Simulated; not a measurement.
# C2H7AlSSi: single points with varied inputs

How do the results and run time of C2H7AlSSi respond when the settings are drawn wide?

Method: the settings change from run to run; program: unnamed code, Gaussian basis.

**1. The molecule**

An earlier PBE0-D4 in a triple-zeta def2 set relaxation fixed the geometry.

SMILES `[AlH2][SiH]1CSC1`, 12 atoms, charge 0, spin multiplicity 1.

Atoms are counted from 1 here; the program's logs count them from 0.

Bond lengths: Al1–Si2 2.436 Å, Al1–H6 1.593 Å, Al1–H7 1.593 Å, Si2–C3 1.918 Å, Si2–C5 1.918 Å, Si2–H8 1.498 Å, C3–S4 1.834 Å, C3–H9 1.092 Å, C3–H10 1.089 Å, S4–C5 1.834 Å, C5–H11 1.092 Å, C5–H12 1.089 Å. Angles: Si2–Al1–H6 118.6°, Si2–Al1–H7 118.7°, H6–Al1–H7 122.2°, Al1–Si2–C3 86.5°, Al1–Si2–C5 86.4°, Al1–Si2–H8 146.1°, C3–Si2–C5 81.7°, C3–Si2–H8 118.2°, C5–Si2–H8 118.2°, Si2–C3–S4 84.3°, Si2–C3–H9 118.7°, Si2–C3–H10 119.7°, S4–C3–H9 108.5°, S4–C3–H10 111.3°, H9–C3–H10 110.6°, C3–S4–C5 86.3°, Si2–C5–S4 84.3°, Si2–C5–H11 118.7° and more.

**2. BHLYP/STO-3G**

Options: D3(BJ) with three-body dispersion.

File in.yaml:

```yaml
crystal:
  periodic: [false, false, false]
  atoms:
    - {symbol: Al, position_ang: [-1.050215, 0.672468, 1.463573]}
    - {symbol: Si, position_ang: [-0.717511, -0.800038, -0.448311]}
    - {symbol: C, position_ang: [1.071212, -1.041616, 0.200021]}
    - {symbol: S, position_ang: [1.120640, 0.791868, 0.204548]}
    - {symbol: C, position_ang: [0.096240, 0.705268, -1.314405]}
    - {symbol: H, position_ang: [-1.781117, 2.068674, 1.233960]}
    - {symbol: H, position_ang: [-0.698323, 0.127767, 2.918137]}
    - {symbol: H, position_ang: [-1.309834, -1.875117, -1.307103]}
    - {symbol: H, position_ang: [1.834642, -1.406691, -0.490517]}
    - {symbol: H, position_ang: [1.233159, -1.444688, 1.198894]}
    - {symbol: H, position_ang: [0.755492, 0.526872, -2.166756]}
    - {symbol: H, position_ang: [-0.477385, 1.620034, -1.457941]}
basis:
  gaussian: {orbitals: STO-3G}
hamiltonian: {xc: {name: BHLYP}, dispersion: d3bjatm}
```

Started as:

```bash
$ dft run in.yaml --threads 4 --pin off --events-out ev --progress --plain --max-ram 10444MiB
```

The log of the run:

```text
Functional definition: BHLYP
  name "BHLYP"
  cite "Becke, J. Chem. Phys. 98, 1372 (1993) doi:10.1063/1.464304"
  cite "Becke, Phys. Rev. A 38, 3098 (1988) doi:10.1103/PhysRevA.38.3098"
  cite "Lee, Yang & Parr, Phys. Rev. B 37, 785 (1988) doi:10.1103/PhysRevB.37.785"
  parameter a = 0.5
  exchange = (1 - a)*b88_x + a*exact_x
  correlation = lyp_c
533 factors; integrals over basis functions are off by at most 6.1e-5 eV
mean field evaluation 1: about -27179.4238 eV, gradient 1.6e1 eV
mean field evaluation 2: about -27180.4150 eV, gradient 5.9e0 eV
mean field evaluation 4: about -27180.5459 eV, gradient 2.6e-1 eV
mean field evaluation 8: about -27180.5625 eV, gradient 1.3e-3 eV
mean field -27180.56249701 eV, -998.8672481182 hartree, gradient 6.6e-6 eV, S^2 0.000000; 0 other end points of the search recorded, 0 dependent functions left out
reference -27180.56263849 eV, -998.8672533174 hartree; 31, 31 occupied and 13, 13 virtual orbitals, 533 factors
Total energy: -27181.14970666 eV, -998.8888276748 hartree
```

Wall time 0.71 s (4 threads, shared host).

**3. PBE-QIDH/x2c-TZVPPall**

This run has unrestricted orbitals, atoms shaken by 0.03 Å.

File in.yaml:

```yaml
crystal:
  periodic: [false, false, false]
  atoms:
    - {symbol: Al, position_ang: [-1.051671, 0.659276, 1.486073]}
    - {symbol: Si, position_ang: [-0.697333, -0.828296, -0.479165]}
    - {symbol: C, position_ang: [1.109808, -1.025892, 0.165570]}
    - {symbol: S, position_ang: [1.132529, 0.777588, 0.168218]}
    - {symbol: C, position_ang: [0.097236, 0.696753, -1.242181]}
    - {symbol: H, position_ang: [-1.743980, 2.075139, 1.196756]}
    - {symbol: H, position_ang: [-0.734933, 0.121830, 2.903871]}
    - {symbol: H, position_ang: [-1.330913, -1.874997, -1.270051]}
    - {symbol: H, position_ang: [1.839797, -1.421614, -0.533816]}
    - {symbol: H, position_ang: [1.225606, -1.440954, 1.149003]}
    - {symbol: H, position_ang: [0.724794, 0.528133, -2.159988]}
    - {symbol: H, position_ang: [-0.517750, 1.597157, -1.421407]}
basis:
  gaussian: {orbitals: x2c-TZVPPall}
magnetization: {spin_polarized: true, initial_magnetization: 0}
hamiltonian: {xc: {name: PBE-QIDH}}
output: {forces: true}
```

Launched as before.

The log of the run, shortened:

```text
Functional definition: PBE-QIDH
  name "PBE-QIDH"
  cite "Brémond, Sancho-García, Pérez-Jiménez & Adamo, J. Chem. Phys. 141, 031101 (2014) doi:10.1063/1.4890314"
  cite "Perdew, Burke & Ernzerhof, Phys. Rev. Lett. 77, 3865 (1996) doi:10.1103/PhysRevLett.77.3865"
[...]
1648 factors; integrals over basis functions are off by at most 1.1e-3 eV
[...]
mean field -27530.09314646 eV, -1011.7122625649 hartree, gradient 7.7e-6 eV, S^2 0.000000; 0 other end points of the search recorded, 0 dependent functions left out
17 core orbitals not correlated: weight in the atoms' cores, before any rotation towards them, 1.000 or more for the frozen orbitals, at most 0.000 for the correlated occupied ones
reference -27530.09316207 eV, -1011.7122631389 hartree; 14, 14 occupied and 255, 255 virtual orbitals, 1648 factors
second order -22.59917857 eV of doubles, -0.00000000 eV of singles
[...]
Atom 2 at     1.109808    -1.025892     0.165570 Å, force    -0.517628    -0.427541    -0.307639 eV/Å
Atom 3 at     1.132529     0.777588     0.168218 Å, force     0.541196     0.271266     1.164251 eV/Å
Atom 4 at     0.097236     0.696753    -1.242181 Å, force    -0.442618     0.660794    -2.904879 eV/Å
Atom 5 at    -1.743980     2.075139     1.196756 Å, force     0.089801    -0.211649     0.088896 eV/Å
Atom 6 at    -0.734933     0.121830     2.903871 Å, force     0.090770    -0.107194     0.461867 eV/Å
Atom 7 at    -1.330913    -1.874997    -1.270051 Å, force    -0.120336    -0.372708    -0.445822 eV/Å
Atom 8 at     1.839797    -1.421614    -0.533816 Å, force     0.141837     0.097647     0.038098 eV/Å
Atom 9 at     1.225606    -1.440954     1.149003 Å, force     0.244661    -0.135179     0.323187 eV/Å
Atom 10 at     0.724794     0.528133    -2.159988 Å, force    -0.521677     0.155000     0.883360 eV/Å
Atom 11 at    -0.517750     1.597157    -1.421407 Å, force     0.413001    -0.445270     0.277351 eV/Å
Dipole moment:     0.213642    -0.234094    -0.387949 e Å
```

It took 36 s on 4 threads, shared host; peak memory 1.5 GiB.

Largest force 3.012 eV/Å, dipole 2.41 D, ⟨S²⟩ 0.000.

**4. B3LYP/x2c-TZVPPall**

Set apart from the defaults: charge -1, multiplicity 2, density fitting with cc-pVTZ-jkfit.

File in.yaml:

```yaml
crystal:
  periodic: [false, false, false]
  atoms:
    - {symbol: Al, position_ang: [-1.050215, 0.672468, 1.463573]}
    - {symbol: Si, position_ang: [-0.717511, -0.800038, -0.448311]}
    - {symbol: C, position_ang: [1.071212, -1.041616, 0.200021]}
    - {symbol: S, position_ang: [1.120640, 0.791868, 0.204548]}
    - {symbol: C, position_ang: [0.096240, 0.705268, -1.314405]}
    - {symbol: H, position_ang: [-1.781117, 2.068674, 1.233960]}
    - {symbol: H, position_ang: [-0.698323, 0.127767, 2.918137]}
    - {symbol: H, position_ang: [-1.309834, -1.875117, -1.307103]}
    - {symbol: H, position_ang: [1.834642, -1.406691, -0.490517]}
    - {symbol: H, position_ang: [1.233159, -1.444688, 1.198894]}
    - {symbol: H, position_ang: [0.755492, 0.526872, -2.166756]}
    - {symbol: H, position_ang: [-0.477385, 1.620034, -1.457941]}
basis:
  gaussian: {orbitals: x2c-TZVPPall, fitting: {mean_field: cc-pVTZ-jkfit}}
total_charge: -1
magnetization: {spin_polarized: true, initial_magnetization: 1}
hamiltonian: {xc: {name: B3LYP}}
```

Same command.

The log of the run, shortened:

```text
Functional definition: B3LYP
  name "B3LYP"
  cite "Stephens, Devlin, Chabalowski & Frisch, J. Phys. Chem. 98, 11623 (1994) doi:10.1021/j100096a001"
  cite "Becke, Phys. Rev. A 38, 3098 (1988) doi:10.1103/PhysRevA.38.3098"
  cite "Lee, Yang & Parr, Phys. Rev. B 37, 785 (1988) doi:10.1103/PhysRevB.37.785"
  cite "Vosko, Wilk & Nusair, Can. J. Phys. 58, 1200 (1980) doi:10.1139/p80-159"
[...]
731 factors; integrals over basis functions are off by at most 1.3e0 eV
[...]
mean field -27559.09174368 eV, -1012.7779413568 hartree, gradient 6.3e-6 eV, S^2 0.753300; 6 other end points of the search recorded, 0 dependent functions left out
reference -27559.09205412 eV, -1012.7779527656 hartree; 32, 31 occupied and 254, 255 virtual orbitals, 731 factors
Total energy: -27559.09205412 eV, -1012.7779527656 hartree
Relativity: scalar
```

Run time: 24 s. Hardware: 4 threads, shared host; peak memory 0.82 GiB.

⟨S²⟩ 0.753.

**5. B3LYP5/pcseg-2**

Options: unrestricted orbitals, density fitting with cc-pVTZ-jkfit, high accuracy.

in.yaml, as its differences from that of step 4:

```diff
@@ -16,5 +16,5 @@
 basis:
-  gaussian: {orbitals: x2c-TZVPPall, fitting: {mean_field: cc-pVTZ-jkfit}}
-total_charge: -1
-magnetization: {spin_polarized: true, initial_magnetization: 1}
-hamiltonian: {xc: {name: B3LYP}}
+  gaussian: {orbitals: pcseg-2, fitting: {mean_field: cc-pVTZ-jkfit}}
+magnetization: {spin_polarized: true, initial_magnetization: 0}
+hamiltonian: {xc: {name: B3LYP5}}
+accuracy: high
```

Launched as before.

The log of the run, shortened:

```text
Functional definition: B3LYP5
  name "B3LYP5"
  cite "Stephens, Devlin, Chabalowski & Frisch, J. Phys. Chem. 98, 11623 (1994) doi:10.1021/j100096a001"
  cite "Becke, Phys. Rev. A 38, 3098 (1988) doi:10.1103/PhysRevA.38.3098"
  cite "Lee, Yang & Parr, Phys. Rev. B 37, 785 (1988) doi:10.1103/PhysRevB.37.785"
  cite "Vosko, Wilk & Nusair, Can. J. Phys. 58, 1200 (1980) doi:10.1139/p80-159"
[...]
731 factors; integrals over basis functions are off by at most 8.9e-1 eV
[...]
mean field -27495.06378227 eV, -1010.4249571747 hartree, gradient 7.7e-8 eV, S^2 0.000000; 0 other end points of the search recorded, 0 dependent functions left out
reference -27495.06382999 eV, -1010.4249589284 hartree; 31, 31 occupied and 229, 229 virtual orbitals, 731 factors
Total energy: -27495.06382999 eV, -1010.4249589284 hartree
```

It took 12 s on 4 threads, shared host; peak memory 0.75 GiB.

⟨S²⟩ 0.000.

**6. HSE06/x2c-TZVPPall**

Options: charge +1, multiplicity 2, coordinates scaled by 1.12, a point charge of 0.50 e beside it.

File in.yaml:

```yaml
crystal:
  periodic: [false, false, false]
  atoms:
    - {symbol: Al, position_ang: [-1.176241, 0.753164, 1.639202]}
    - {symbol: Si, position_ang: [-0.803613, -0.896043, -0.502109]}
    - {symbol: C, position_ang: [1.199758, -1.166610, 0.224023]}
    - {symbol: S, position_ang: [1.255117, 0.886892, 0.229094]}
    - {symbol: C, position_ang: [0.107789, 0.789900, -1.472134]}
    - {symbol: H, position_ang: [-1.994851, 2.316915, 1.382035]}
    - {symbol: H, position_ang: [-0.782122, 0.143099, 3.268313]}
    - {symbol: H, position_ang: [-1.467014, -2.100131, -1.463955]}
    - {symbol: H, position_ang: [2.054799, -1.575494, -0.549379]}
    - {symbol: H, position_ang: [1.381139, -1.618050, 1.342762]}
    - {symbol: H, position_ang: [0.846151, 0.590097, -2.426766]}
    - {symbol: H, position_ang: [-0.534671, 1.814438, -1.632893]}
basis:
  gaussian: {orbitals: x2c-TZVPPall, point_charges: [{charge: 0.50, position_ang: [6.877, 0.995, -0.785]}]}
total_charge: 1
magnetization: {spin_polarized: true, initial_magnetization: 1}
hamiltonian: {xc: {name: HSE06}}
output: {forces: true}
```

Launched as before.

The log of the run:

```text
Functional definition: HSE06
  name "HSE06"
  cite "Heyd, Scuseria & Ernzerhof, J. Chem. Phys. 118, 8207 (2003) doi:10.1063/1.1564060"
  cite "Krukau, Vydrov, Izmaylov & Scuseria, J. Chem. Phys. 125, 224106 (2006) doi:10.1063/1.2404663"
  cite "Heyd & Scuseria, J. Chem. Phys. 120, 7274 (2004) doi:10.1063/1.1668634"
  cite "Ernzerhof & Perdew, J. Chem. Phys. 109, 3313 (1998) doi:10.1063/1.476928"
  cite "Perdew, Burke & Ernzerhof, Phys. Rev. Lett. 77, 3865 (1996) doi:10.1103/PhysRevLett.77.3865"
  parent pbe
  parameter a = 0.25
  parameter omega = 0.11/bohr
  # The whole range is PBE's own exchange, as in plane waves. The composition of these papers is wPBEh.
  exchange = pbe_x - a*pbe_x_sr(omega) + a*exact_x_sr(omega)
  correlation = pbe_c
1668 factors; their error is unknown
145 factors; integrals over basis functions are off by at most 5.4e-7 eV
mean field evaluation 1: about -27517.3536 eV, gradient 5.3e1 eV
mean field evaluation 2: about -27471.1946 eV, gradient 9.1e1 eV
mean field evaluation 4: about -27531.8461 eV, gradient 5.7e0 eV
mean field evaluation 8: about -27532.0535 eV, gradient 1.9e-1 eV
mean field evaluation 16: about -27532.0921 eV, gradient 3.9e-3 eV
mean field evaluation 32: about -27531.3568 eV, gradient 6.5e0 eV
mean field -27532.09209252 eV, -1011.7857224777 hartree, gradient 3.0e-5 eV, S^2 0.754881; 6 other end points of the search recorded, 0 dependent functions left out
the calculation of the forces begins
reference -27532.09214569 eV, -1011.7857244318 hartree; 31, 30 occupied and 255, 256 virtual orbitals, 1668 factors
Total energy: -27532.09214569 eV, -1011.7857244318 hartree
Relativity: scalar
Atom 0 at    -1.176241     0.753164     1.639202 Å, force     0.648815     1.725210     1.559465 eV/Å
Atom 1 at    -0.803613    -0.896043    -0.502109 Å, force     3.355220    -0.434521    -2.675688 eV/Å
Atom 2 at     1.199758    -1.166610     0.224023 Å, force     0.236971     0.405910     0.717974 eV/Å
Atom 3 at     1.255117     0.886892     0.229094 Å, force    -2.039853    -2.408687    -1.462755 eV/Å
Atom 4 at     0.107789     0.789900    -1.472134 Å, force     0.045137     0.749470     0.416213 eV/Å
Atom 5 at    -1.994851     2.316915     1.382035 Å, force     0.731942    -1.823691    -0.120672 eV/Å
Atom 6 at    -0.782122     0.143099     3.268313 Å, force    -0.415159     0.236411    -1.908844 eV/Å
Atom 7 at    -1.467014    -2.100131    -1.463955 Å, force     0.498287     1.573295     1.500251 eV/Å
Atom 8 at     2.054799    -1.575494    -0.549379 Å, force    -2.447999     1.037815     1.802358 eV/Å
Atom 9 at     1.381139    -1.618050     1.342762 Å, force    -0.479641     1.316128    -2.877147 eV/Å
Atom 10 at     0.846151     0.590097    -2.426766 Å, force    -1.985214     0.230812     2.505401 eV/Å
Atom 11 at    -0.534671     1.814438    -1.632893 Å, force     1.734553    -2.634823     0.551593 eV/Å
Dipole moment:    -0.507684    -0.366255    -0.154053 e Å
```

Run time: 28 s. Hardware: 4 threads, shared host; peak memory 1.3 GiB.

Largest force 4.313 eV/Å, ⟨S²⟩ 0.755.

(Continued in part 2 of 2.)
